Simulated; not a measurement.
# Al3Ru2: a line through a two-coordinate scan, part 2 of 2

One line of a two-coordinate grid on Al3Ru2 (I4/mmm, No. 139; 5 atoms in the cell): equal normal strain along x and y is varied, at amplitude of mode 4 (145 cm⁻¹) = −0.15 Å.

DFT PBEsol, scalar-relativistic, plane waves, PAW. The steps go on from the part before.

### Step 7. Changed: preconditioner none, ecutwfc left out

The input, input.yaml:

```yaml
crystal:
  lattice:
    - [-1.536618938, 1.536618938, 7.1252996315]
    - [1.536618938, -1.536618938, 7.1252996315]
    - [1.536618938, 1.536618938, -7.1252996315]
  atoms:
    - { symbol: Al, position: [0.0, 0.0, 0.0] }
    - { symbol: Al, position: [0.8062541834, 0.8302217321, 0.0239675487] }
    - { symbol: Al, position: [0.1937458166, 0.1697782679, -0.0239675487] }
    - { symbol: Ru, position: [0.605660792, 0.5568523346, -0.0488084574] }
    - { symbol: Ru, position: [0.394339208, 0.4431476654, 0.0488084574] }
kpoints:
  mp_grid: { grid: [18, 18, 18] }
hamiltonian:
  xc: pbesol
  pseudopotentials: { kind: paw, paw: { folder: soft_1 } }
scf:
  occupations: { method: gaussian, width: 0.15 }
  mixing: { preconditioner: none }
output:
  forces: true
  eigenvalues: true
  stress: true
```

Command:

```bash
$ dft run input.yaml --threads 4 --pin off --max-ram 8192MiB --backend cpu --events-out ev --progress --plain --runs-dir out
```

Log, cut to the lines that bear on the results:

```text
Warning: <dir> the record states the generating functional pbe (its physics header spells it `PBE`), which answers neither for hamiltonian.xc's functional nor for the pbesol family's — results may be inconsistent (PPs are generated against a specific XC)
[...]
Warning: RAYON_NUM_THREADS=4 ignored (pool sized by the plan → 4); use --threads N
[...]
Pseudopotentials: kind: paw
Pseudopotential: Al, paw, valence charge 3, recommended cutoff 420 eV (normal), <dir>
Pseudopotential: Ru, paw, valence charge 16, recommended cutoff 420 eV (normal), <dir>
Functional definition: PBEsol
[...]
Crystal: 5 atoms, lattice volume = 67.297 Å³
Basis set: ecut = 420 eV, 1315 PW (Γ), FFT grids on a1+a3, a2+a3, a3, exchange–correlation on 48×48×100 points (8 copies of the dense FFT grid, shifted against one another)
Bands: 26, of which v1, the nominal top of the filled ones, is band 21 counted from 1 (20 counted from 0)
Symmetry: 4 space group operations
Space group: C2/m (ITA 12), of the structure as read, at distance tolerance 4.1e-5 Å
[...]
the search or the solves at the SCF's close seem to have found levels that the self-consistency loop had missed (the run counts 1). By its estimate they hold under 1e-12 electrons; where the run keeps them, the occupations were computed again with them
[...]
SCF converged after 10 iterations
Free energy (F): -13209.922550 eV
[...]
E sigma→0 (E₀):  -13209.915382 eV
Entropy (-TS):   -0.014336 eV (-2.867 meV/atom)
Fermi energy:    14.659444 eV
[...]
--- Forces (eV/Å), atoms counted from 1 ---
  atom   1  Al     0.00000000     0.00000000     0.00000000
  atom   2  Al    -0.14591947     0.00000000     0.07528377
  atom   3  Al     0.14591947     0.00000000    -0.07528377
  atom   4  Ru     1.17529997     0.00000000     0.03749488
  atom   5  Ru    -1.17529997     0.00000000    -0.03749488
[...]
--- Stress (GPa, compression-positive) ---
        0.368193       0.000000      -3.676249
        0.000000       1.814336       0.000000
       -3.676250       0.000000       1.220108
  P = ⅓ Tr σ = 1.1342 GPa (11.342 kbar)
--- Band table (eV; the first three rows and the last of 1550) ---
[... band rows left out ...]
[...]
```

Wall time 92 s (4 threads of Arm Neoverse N1, shared host); peak memory 1.9 GiB.

| run | ending | energy change | pressure (GPa) | gap (eV) | force (eV/Å) | cycles | time |
| --- | --- | --- | --- | --- | --- | --- | --- |
| step 6 | converged | 0 | 1.1 | 0.00 | 1.18 | 8 | 95 s |
| variant | converged | 0.0 meV/atom | 1.1 | 0.00 | 1.18 | 10 | 92 s |

With the changed mixing the energy agrees within 0.5 meV/atom.

### Step 8. Grid point (−0.15 Å, 1.33 %)

The input, input.yaml:

```yaml
crystal:
  lattice:
    - [-1.5570559699, 1.5570559699, 7.1252996315]
    - [1.5570559699, -1.5570559699, 7.1252996315]
    - [1.5570559699, 1.5570559699, -7.1252996315]
  atoms:
    - { symbol: Al, position: [0.0, 0.0, 0.0] }
    - { symbol: Al, position: [0.8062541834, 0.8302217321, 0.0239675487] }
    - { symbol: Al, position: [0.1937458166, 0.1697782679, -0.0239675487] }
    - { symbol: Ru, position: [0.605660792, 0.5568523346, -0.0488084574] }
    - { symbol: Ru, position: [0.394339208, 0.4431476654, 0.0488084574] }
basis:
  ecutwfc: 420
kpoints:
  mp_grid: { grid: [18, 18, 18] }
hamiltonian:
  xc: pbesol
  pseudopotentials: { kind: paw, paw: { folder: soft_1 } }
scf:
  occupations: { method: gaussian, width: 0.15 }
output:
  forces: true
  stress: true
  eigenvalues: true
```

Command:

```bash
$ dft run input.yaml --threads 4 --pin off --max-ram 8192MiB --backend cpu --events-out ev --progress --plain --runs-dir out
```

Log, cut to the lines that bear on the results:

```text
[...]
SCF converged after 8 iterations
Free energy (F): -13209.900639 eV
[...]
E sigma→0 (E₀):  -13209.893632 eV
Entropy (-TS):   -0.014015 eV (-2.803 meV/atom)
Fermi energy:    14.199791 eV
[...]
--- Forces (eV/Å), atoms counted from 1 ---
  atom   1  Al     0.00000000     0.00000000     0.00000000
  atom   2  Al    -0.16857381     0.00000000     0.09593737
  atom   3  Al     0.16857381     0.00000000    -0.09593737
  atom   4  Ru     1.07280935     0.00000000     0.10677799
  atom   5  Ru    -1.07280935     0.00000000    -0.10677799
[...]
--- Stress (GPa, compression-positive) ---
       -5.498443       0.000000      -3.628149
        0.000000      -4.185949       0.000000
       -3.628149       0.000000      -1.862561
  P = ⅓ Tr σ = -3.8490 GPa (-38.490 kbar)
--- Band table (eV; the first three rows and the last of 1550) ---
  k-point 0: bands = ["-57.6143", "-57.6077", "-27.6879", "-27.6517", "-27.6443", "-27.6365", "-27.6290", "-27.5803", "3.9888", "6.9410", "7.1199", "10.6227", "10.8135", "11.0548", "12.6618", "12.7957", "13.0192", "13.3007", "13.3026", "13.9053", "14.0258", "17.6389", "18.8521", [...]
[...]
```

Wall time 67 s (4 threads of Arm Neoverse N1, shared host); peak memory 1.9 GiB.

That is 0.209 eV from the zero.

### Step 9. The run at (−0.15 Å, 2.67 %)

input.yaml, as its differences from that of step 8:

```diff
@@ -2,5 +2,5 @@
   lattice:
-    - [-1.5570559699, 1.5570559699, 7.1252996315]
-    - [1.5570559699, -1.5570559699, 7.1252996315]
-    - [1.5570559699, 1.5570559699, -7.1252996315]
+    - [-1.5776466636, 1.5776466636, 7.1252996315]
+    - [1.5776466636, -1.5776466636, 7.1252996315]
+    - [1.5776466636, 1.5776466636, -7.1252996315]
   atoms:
```

Command:

```bash
$ dft run input.yaml --threads 4 --pin off --max-ram 8192MiB --backend cpu --events-out ev --progress --plain --runs-dir out
```

Log, cut to the lines that bear on the results:

```text
[...]
SCF converged after 8 iterations
Free energy (F): -13209.814343 eV
[...]
E sigma→0 (E₀):  -13209.807340 eV
Entropy (-TS):   -0.014007 eV (-2.801 meV/atom)
Fermi energy:    13.755856 eV
[...]
--- Forces (eV/Å), atoms counted from 1 ---
  atom   1  Al     0.00000000     0.00000000     0.00000000
  atom   2  Al    -0.18956292     0.00000000     0.10049633
  atom   3  Al     0.18956292     0.00000000    -0.10049633
  atom   4  Ru     0.97348516     0.00000000     0.16486388
  atom   5  Ru    -0.97348516     0.00000000    -0.16486388
[...]
--- Stress (GPa, compression-positive) ---
      -10.648791       0.000000      -3.577198
        0.000000      -9.459124       0.000000
       -3.577198       0.000000      -4.520048
  P = ⅓ Tr σ = -8.2093 GPa (-82.093 kbar)
--- Band table (eV; the first three rows and the last of 1550) ---
  k-point 0: bands = ["-58.0681", "-58.0616", "-28.1261", "-28.1092", "-28.1035", "-28.0957", "-28.0844", "-28.0179", "3.7054", "6.6468", "6.8034", "10.3180", "10.4867", "10.7284", "12.2816", "12.3570", "12.6488", "12.8574", "12.8611", "13.4004", "13.5232", "17.2261", "18.3951", [...]
[...]
```

Wall time 70 s (4 threads of Arm Neoverse N1, shared host); peak memory 2 GiB.

On the map this point reads 0.296 eV.

### Step 10. Point (−0.15 Å, 4.00 %)

input.yaml, as its differences from that of step 9:

```diff
@@ -2,5 +2,5 @@
   lattice:
-    - [-1.5776466636, 1.5776466636, 7.1252996315]
-    - [1.5776466636, -1.5776466636, 7.1252996315]
-    - [1.5776466636, 1.5776466636, -7.1252996315]
+    - [-1.5980836955, 1.5980836955, 7.1252996315]
+    - [1.5980836955, -1.5980836955, 7.1252996315]
+    - [1.5980836955, 1.5980836955, -7.1252996315]
   atoms:
@@ -24 +24,5 @@
   eigenvalues: true
+  write_density: true
+  write_potential: true
+  elf: true
+  volumetric_format: npy
```

Command:

```bash
$ dft run input.yaml --threads 4 --pin off --max-ram 8192MiB --backend cpu --events-out ev --progress --plain --runs-dir out
```

Log, cut to the lines that bear on the results:

```text
Warning: <dir> the record states the generating functional pbe (its physics header spells it `PBE`), which answers neither for hamiltonian.xc's functional nor for the pbesol family's — results may be inconsistent (PPs are generated against a specific XC)
[...]
Warning: RAYON_NUM_THREADS=4 ignored (pool sized by the plan → 4); use --threads N
[...]
[... 4 set-up lines as earlier in the session ...]
[...]
Crystal: 5 atoms, lattice volume = 72.788 Å³
Basis set: ecut = 420 eV, 1443 PW (Γ), FFT grids on a1−a2, a2, a1+a3, exchange–correlation on 64×100×48 points (8 copies of the dense FFT grid, shifted against one another)
Bands: 26, of which v1, the nominal top of the filled ones, is band 21 counted from 1 (20 counted from 0)
[... 1 set-up line as earlier in the session ...]
Space group: C2/m (ITA 12), of the structure as read, at distance tolerance 4.2e-5 Å
k-points: 1550 of 5832
[...]
SCF iter   1: F=—  HF=-13212.453681 eV  |F-HF|=—  |Δ(HF+E_count)|=         —  Δρ=1.19e-1  dr2=1.62e1  ethr=3.10e-3  ⟨swp⟩=6.1  Hψ=180585  notcnv=0
[...]
SCF iter   8: F=-13209.671698 eV  HF=-13209.671698 eV  |F-HF|=1.47e-8  |Δ(HF+E_count)|=   1.08e-7  Δρ=3.41e-6  dr2=1.70e-8  ethr=2.44e-10  ⟨swp⟩=12.7  Hψ=275733  notcnv=0
[...]
SCF converged after 8 iterations
Free energy (F): -13209.671698 eV
[...]
E sigma→0 (E₀):  -13209.664575 eV
Entropy (-TS):   -0.014245 eV (-2.849 meV/atom)
Fermi energy:    13.332409 eV
[...]
--- Forces (eV/Å), atoms counted from 1 ---
  atom   1  Al     0.00000000     0.00000000     0.00000000
  atom   2  Al    -0.20861517     0.00000000     0.09200282
  atom   3  Al     0.20861517     0.00000000    -0.09200282
  atom   4  Ru     0.87858297     0.00000000     0.21297035
  atom   5  Ru    -0.87858297     0.00000000    -0.21297035
[...]
--- Stress (GPa, compression-positive) ---
      -15.076341       0.000000      -3.524907
        0.000000     -13.995967      -0.000000
       -3.524907      -0.000000      -6.782582
  P = ⅓ Tr σ = -11.9516 GPa (-119.516 kbar)
--- Band table (eV; the first three rows and the last of 1550) ---
[... band rows left out ...]
[...]
```

Wall time 1.8 min (4 threads of Arm Neoverse N1, shared host); peak memory 2 GiB.

On the map this point reads 0.438 eV.

### Step 11. What came out

This closing draws on all 2 parts.

```
equal normal strain along x and y (%)  step  energy (eV)  slope (eV per %)  pressure (GPa)  largest force on an atom (eV/Å)
                                −4.00     3        0.579             −0.20            20.9                             1.53
                                −2.67     4        0.365             −0.13            13.4                             1.40
                                −1.33     5        0.236             −0.07             6.8                             1.28
                                 0.00     6        0.188             −0.01             1.1                             1.18
                                 1.33     8        0.209              0.04            −3.8                             1.08
                                 2.67     9        0.296              0.09            −8.2                             0.99
                                 4.00    10        0.438              0.13           −12.0                             0.90
```

Energies count from the relaxed high-symmetry cell. Slopes come from the forces (and the stress, where the cell changes), not from differences of energies.

```
                                                                    run       outcome
step 7, run with preconditioner none, ecutwfc left out (against step 6)  0.0 meV/atom
```

**Reading.** Along the line the energy is lowest at 0.00 %, 0.188 eV from the zero. A fit to energies and slopes at the lowest point and its two neighbours puts the minimum at 0.233 %, with a curvature of about 0.039 eV per %². The well is lopsided: two grid steps out, the energy rises by 0.177 eV towards smaller values and 0.108 eV towards larger ones. The highest point computed, at −4.00 %, lies 0.391 eV above the lowest. This is one cut through a surface in two coordinates; the map's lowest point lies off it.
